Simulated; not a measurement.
# BeBr− (singlet): correlated methods under varied settings at distance Br1–Be2 = 7.536 Å

Aim: run BeBr− (singlet) at one geometry under a spread of methods and options, and see what each costs and gives.

Method: the settings change from run to run; program: unnamed code, Gaussian basis.

34 further runs of the same task are left out: 10 for a known fault of the program, 17 that didn't finish, 7 set aside as unsound or not needed.

**1. The geometry**

The geometry derives from a PBE0/def2-TZVPD stationary point (not a proven minimum). One bond is set to the value named and the two fragments are kept rigid. No spin-orbit coupling is included. The filled d shell of Br may be among the frozen orbitals whatever the setting's name suggests; the logs give the count.

2 atoms, charge -1, spin multiplicity 1.

Atoms are counted from 1 here; the program's logs count them from 0.

No contacts short enough for the rule that draws bonds.

**2. CISD/def2-mTZVP**

in.yaml

```yaml
crystal:
  periodic: [false, false, false]
  atoms:
    - {symbol: Br, position_ang: [0.000000, 0.000000, 0.000000]}
    - {symbol: Be, position_ang: [0.000000, 0.000000, 7.536000]}
basis:
  gaussian: {orbitals: def2-mTZVP}
total_charge: -1
correlation: {active_space: {ras: {orbitals: [10, 0, 27], electrons: 20, max_holes: 2, max_particles: 2}, fixed_orbitals: true}}
accuracy: high
```

Command:

```sh
dft run in.yaml --threads 1 --pin off --events-out ev --progress --plain --max-ram 2393MiB
```

Log:

```text
Functional definition: HF
  name "HF"
  cite "Fock, Z. Phys. 61, 126 (1930) doi:10.1007/BF01340294"
  parent pbe
  exchange = exact_x
  correlation = 0
712 factors; integrals over basis functions are off by at most 5.3e-9 eV
mean field evaluation 1: about -70397.2503 eV, gradient 7.1e0 eV
mean field evaluation 2: about -70397.2732 eV, gradient 7.1e0 eV
mean field evaluation 4: about -70397.3168 eV, gradient 1.9e-1 eV
mean field evaluation 8: about -70397.3177 eV, gradient 3.8e-3 eV
mean field -70397.31770390 eV, -2587.0537086024 hartree, gradient 7.0e-8 eV, S^2 0.000000; 0 other end points of the search recorded, 0 dependent functions left out
reference -70397.31770390 eV, -2587.0537086024 hartree; 20, 20 occupied and 27, 27 virtual orbitals, 712 factors
state -70404.00941271 eV, -2587.2996243654 hartree
Total energy: -70404.00941271 eV, -2587.2996243654 hartree
```

Run time: 7 s. Hardware: 1 thread of Intel Xeon at 2.50GHz, shared host.

From the report: 27,437 determinants.

**3. HF/cc-pVDZ**

in.yaml

```yaml
crystal:
  periodic: [false, false, false]
  atoms:
    - {symbol: Br, position_ang: [0.000000, 0.000000, 0.000000]}
    - {symbol: Be, position_ang: [0.000000, 0.000000, 7.536000]}
basis:
  gaussian: {orbitals: cc-pVDZ}
total_charge: -1
magnetization: {spin_polarized: false}
hamiltonian: {xc: hf, pseudopotentials: {relativity: none}}
accuracy: high
output: {forces: true, orbitals: {seedname: orbitals}}
```

Launched as before.

Log:

```text
Functional definition: HF
  name "HF"
  cite "Fock, Z. Phys. 61, 126 (1930) doi:10.1007/BF01340294"
  parent pbe
  exchange = exact_x
  correlation = 0
653 factors; integrals over basis functions are off by at most 4.7e-9 eV
mean field evaluation 1: about -70396.1841 eV, gradient 3.5e0 eV
mean field evaluation 2: about -70396.1945 eV, gradient 3.4e0 eV
mean field evaluation 4: about -70396.2164 eV, gradient 1.3e-1 eV
mean field evaluation 8: about -70396.2167 eV, gradient 4.1e-8 eV
mean field -70396.21667335 eV, -2587.0132464762 hartree, gradient 6.8e-8 eV, S^2 0.000000; 0 other end points of the search recorded, 0 dependent functions left out
the calculation of the forces begins
reference -70396.21667335 eV, -2587.0132464762 hartree; 20, 20 occupied and 21, 21 virtual orbitals, 653 factors
Total energy: -70396.21667335 eV, -2587.0132464762 hartree
Atom 0 at     0.000000     0.000000     0.000000 Å, force     0.000000     0.000000     0.008143 eV/Å
Atom 1 at     0.000000     0.000000     7.536000 Å, force    -0.000000    -0.000000    -0.008143 eV/Å
Dipole moment:    -0.000000    -0.000000     0.658120 e Å
```

It took 2.8 s on 1 thread of Intel Xeon at 2.50GHz, shared host.

**4. CCSD on UHF/aug-cc-pVDZ**

in.yaml

```yaml
crystal:
  periodic: [false, false, false]
  atoms:
    - {symbol: Br, position_ang: [0.000000, 0.000000, 0.000000]}
    - {symbol: Be, position_ang: [0.000000, 0.000000, 7.536000]}
basis:
  gaussian: {orbitals: aug-cc-pVDZ}
total_charge: -1
magnetization: {spin_polarized: true, initial_magnetization: 0}
hamiltonian: {pseudopotentials: {relativity: scalar}}
correlation: {method: ccsd, electrons: outside_noble_gas}
```

Launched as before.

Log:

```text
Functional definition: HF
  name "HF"
  cite "Fock, Z. Phys. 61, 126 (1930) doi:10.1007/BF01340294"
  parent pbe
  exchange = exact_x
  correlation = 0
603 factors; integrals over basis functions are off by at most 1.8e-4 eV
mean field evaluation 1: about -71067.7695 eV, gradient 3.2e0 eV
mean field evaluation 2: about -71067.7691 eV, gradient 3.2e0 eV
mean field evaluation 4: about -71067.8159 eV, gradient 1.8e-1 eV
mean field evaluation 8: about -71067.8162 eV, gradient 5.1e-5 eV
mean field evaluation 16: about -71067.8142 eV, gradient 3.8e-1 eV
mean field evaluation 32: about -71067.8246 eV, gradient 5.8e-7 eV
mean field evaluation 64: about -71067.8162 eV, gradient 1.0e-4 eV
mean field evaluation 96: about -71067.8069 eV, gradient 2.7e-1 eV
mean field evaluation 128: about -71064.8115 eV, gradient 6.2e-1 eV
mean field evaluation 160: about -71064.8158 eV, gradient 7.2e-3 eV
mean field evaluation 192: about -71064.8336 eV, gradient 3.5e-2 eV
mean field evaluation 224: about -71064.8019 eV, gradient 1.6e-1 eV
mean field evaluation 256: about -71064.8132 eV, gradient 1.6e-1 eV
mean field -71067.82457046 eV, -2611.6943814629 hartree, gradient 1.1e-6 eV, S^2 0.127812; 12 other end points of the search recorded, 0 dependent functions left out
determinant -71067.82457046 eV, -2611.6943814629 hartree, with singles and doubles -71072.85385550 eV, -2611.8792042791 hartree
determinant -71064.83402006 eV, -2611.5844807627 hartree, with no singles and doubles
determinant -71064.83373917 eV, -2611.5844704402 hartree, with no singles and doubles
determinant -71064.81836213 eV, -2611.5839053444 hartree, with no singles and doubles
determinant -71064.81582976 eV, -2611.5838122816 hartree, with no singles and doubles
determinant -71067.81619375 eV, -2611.6940736242 hartree, with singles and doubles -71072.85769549 eV, -2611.8793453959 hartree
determinant -71067.82457046 eV, -2611.6943814629 hartree, with singles and doubles -71072.85759763 eV, -2611.8793417998 hartree
determinant -71067.81619375 eV, -2611.6940736242 hartree, with singles and doubles -71072.85768931 eV, -2611.8793451689 hartree
15 core orbitals not correlated: weight in the atoms' cores, before any rotation towards them, 1.000 or more for the frozen orbitals, at most 0.000 for the correlated occupied ones
reference -71067.81619375 eV, -2611.6940736242 hartree; 5, 5 occupied and 39, 39 virtual orbitals, 603 factors
second order -4.23913123 eV of doubles, -0.00000000 eV of singles
cycle   1  -5.04149859 eV  change   -3.0e-6 eV  update   2.5e-6
Total energy: -71072.85769234 eV, -2611.8793452803 hartree
Relativity: scalar
```

It took 36 s on 1 thread of Intel Xeon at 2.50GHz, shared host.

From the report: ⟨S²⟩ of the determinant 0.000 (pure singlet: 0.00); correlation -5.0415 eV; T1 0.012; largest double amplitude 0.13.

**5. CCSD on RHF/x2c-TZVPPall**

in.yaml

```yaml
crystal:
  periodic: [false, false, false]
  atoms:
    - {symbol: Br, position_ang: [0.000000, 0.000000, 0.000000]}
    - {symbol: Be, position_ang: [0.000000, 0.000000, 7.536000]}
basis:
  gaussian: {orbitals: x2c-TZVPPall, fitting: {mean_field: def2-universal-jkfit}}
total_charge: -1
magnetization: {spin_polarized: false}
correlation: {method: ccsd, electrons: outside_noble_gas}
accuracy: high
```

Same command.

Log:

```text
Functional definition: HF
  name "HF"
  cite "Fock, Z. Phys. 61, 126 (1930) doi:10.1007/BF01340294"
  parent pbe
  exchange = exact_x
  correlation = 0
317 factors; integrals over basis functions are off by at most 3.4e0 eV
mean field evaluation 1: about -71268.9504 eV, gradient 7.5e0 eV
mean field evaluation 2: about -71268.9872 eV, gradient 3.8e0 eV
mean field evaluation 4: about -71268.9965 eV, gradient 4.1e-2 eV
mean field evaluation 8: about -71268.9879 eV, gradient 3.8e0 eV
mean field -71268.99646051 eV, -2619.0873120628 hartree, gradient 7.5e-9 eV, S^2 0.000000; 0 other end points of the search recorded, 0 dependent functions left out; unrestricted orbitals would lower it
15 core orbitals not correlated: weight in the atoms' cores, before any rotation towards them, 1.000 or more for the frozen orbitals, at most 0.000 for the correlated occupied ones
reference -71268.99646051 eV, -2619.0873120628 hartree; 5, 5 occupied and 47, 47 virtual orbitals, 317 factors
second order -5.30253166 eV of doubles, -0.00000000 eV of singles
cycle   1  -5.87755216 eV  change   -5.8e-1 eV  update   8.1e-2
cycle   2  -6.21221580 eV  change   -3.3e-1 eV  update   4.2e-2
cycle   3  -6.21867507 eV  change   -6.5e-3 eV  update   9.7e-3
cycle   4  -6.22133198 eV  change   -2.7e-3 eV  update   1.4e-3
cycle   5  -6.22103000 eV  change    3.0e-4 eV  update   4.6e-4
cycle   6  -6.22078688 eV  change    2.4e-4 eV  update   2.5e-4
cycle   7  -6.22075889 eV  change    2.8e-5 eV  update   9.3e-5
cycle   8  -6.22077984 eV  change   -2.1e-5 eV  update   4.3e-5
cycle   9  -6.22079412 eV  change   -1.4e-5 eV  update   1.8e-5
cycle  10  -6.22079161 eV  change    2.5e-6 eV  update   6.4e-6
cycle  11  -6.22079159 eV  change    2.0e-8 eV  update   3.2e-6
cycle  12  -6.22079146 eV  change    1.3e-7 eV  update   1.2e-6
cycle  13  -6.22079125 eV  change    2.1e-7 eV  update   6.1e-7
cycle  14  -6.22079098 eV  change    2.7e-7 eV  update   3.0e-7
cycle  15  -6.22079092 eV  change    6.7e-8 eV  update   1.6e-7
cycle  16  -6.22079093 eV  change   -1.6e-8 eV  update   6.3e-8
cycle  17  -6.22079096 eV  change   -3.0e-8 eV  update   3.3e-8
cycle  18  -6.22079101 eV  change   -4.9e-8 eV  update   3.0e-8
cycle  19  -6.22079110 eV  change   -9.1e-8 eV  update   6.5e-8
cycle  20  -6.22079116 eV  change   -5.5e-8 eV  update   2.6e-8
cycle  21  -6.22079118 eV  change   -2.1e-8 eV  update   8.1e-9
cycle  22  -6.22079118 eV  change   -3.5e-9 eV  update   4.8e-9
cycle  23  -6.22079119 eV  change   -5.6e-9 eV  update   2.2e-9
cycle  24  -6.22079119 eV  change   -2.0e-9 eV  update   1.1e-9
cycle  25  -6.22079119 eV  change  -1.0e-11 eV  update  5.0e-10
Total energy: -71275.21725170 eV, -2619.3159219224 hartree
Relativity: scalar
```

Wall time 2.3 s (1 thread of Intel Xeon at 2.50GHz, shared host).

From the report: correlation -6.2208 eV; T1 0.010; largest double amplitude 0.15.

**6. CCSD(T) on RHF/def2-TZVP**

in.yaml

```yaml
crystal:
  periodic: [false, false, false]
  atoms:
    - {symbol: Br, position_ang: [0.000000, 0.000000, 0.000000]}
    - {symbol: Be, position_ang: [0.000000, 0.000000, 7.536000]}
basis:
  gaussian: {orbitals: def2-TZVP}
total_charge: -1
magnetization: {spin_polarized: false}
correlation: {method: ccsd_t, electrons: valence}
scf: {lower_state_search: off}
```

Same command.

Log:

```text
Functional definition: HF
  name "HF"
  cite "Fock, Z. Phys. 61, 126 (1930) doi:10.1007/BF01340294"
  parent pbe
  exchange = exact_x
  correlation = 0
these checks for a lower state are left out or cut short: stability, starts, cluster_reference, orbital_swaps, neighbouring_geometries, increment
479 factors; integrals over basis functions are off by at most 1.5e-4 eV
mean field evaluation 1: about -70397.2793 eV, gradient 7.2e0 eV
mean field evaluation 2: about -70397.2861 eV, gradient 7.2e0 eV
mean field evaluation 4: about -70397.3309 eV, gradient 2.0e-1 eV
mean field evaluation 8: about -70397.3306 eV, gradient 8.1e-4 eV
mean field -70397.33058274 eV, -2587.0541818913 hartree, gradient 1.1e-6 eV, S^2 0.000000; 0 other end points of the search recorded, 0 dependent functions left out
9 core orbitals not correlated: weight in the atoms' cores, before any rotation towards them, 1.000 or more for the frozen orbitals, at most 0.000 for the correlated occupied ones
reference -70397.33058274 eV, -2587.0541818913 hartree; 11, 11 occupied and 47, 47 virtual orbitals, 479 factors
second order -9.14377123 eV of doubles, -0.00000000 eV of singles
cycle   1  -9.48751332 eV  change   -3.4e-1 eV  update   8.3e-2
cycle   2  -9.90770313 eV  change   -4.2e-1 eV  update   4.1e-2
cycle   3  -9.88992762 eV  change    1.8e-2 eV  update   1.3e-2
cycle   4  -9.89362962 eV  change   -3.7e-3 eV  update   2.6e-3
cycle   5  -9.89436264 eV  change   -7.3e-4 eV  update   5.2e-4
cycle   6  -9.89416689 eV  change    2.0e-4 eV  update   2.4e-4
cycle   7  -9.89402533 eV  change    1.4e-4 eV  update   1.2e-4
cycle   8  -9.89401341 eV  change    1.2e-5 eV  update   4.6e-5
cycle   9  -9.89403339 eV  change   -2.0e-5 eV  update   2.3e-5
perturbative correction -0.23955924 eV, -0.0088036397 hartree
Total energy: -70407.46417537 eV, -2587.4265845516 hartree
Checks for a lower state left out: stability, starts, cluster_reference, orbital_swaps, neighbouring_geometries, increment
```

Run time: 2.9 s. Hardware: 1 thread of Intel Xeon at 2.50GHz, shared host.

From the report: correlation -10.1336 eV; T1 0.007; largest double amplitude 0.15.

(Continued in part 2 of 2.)
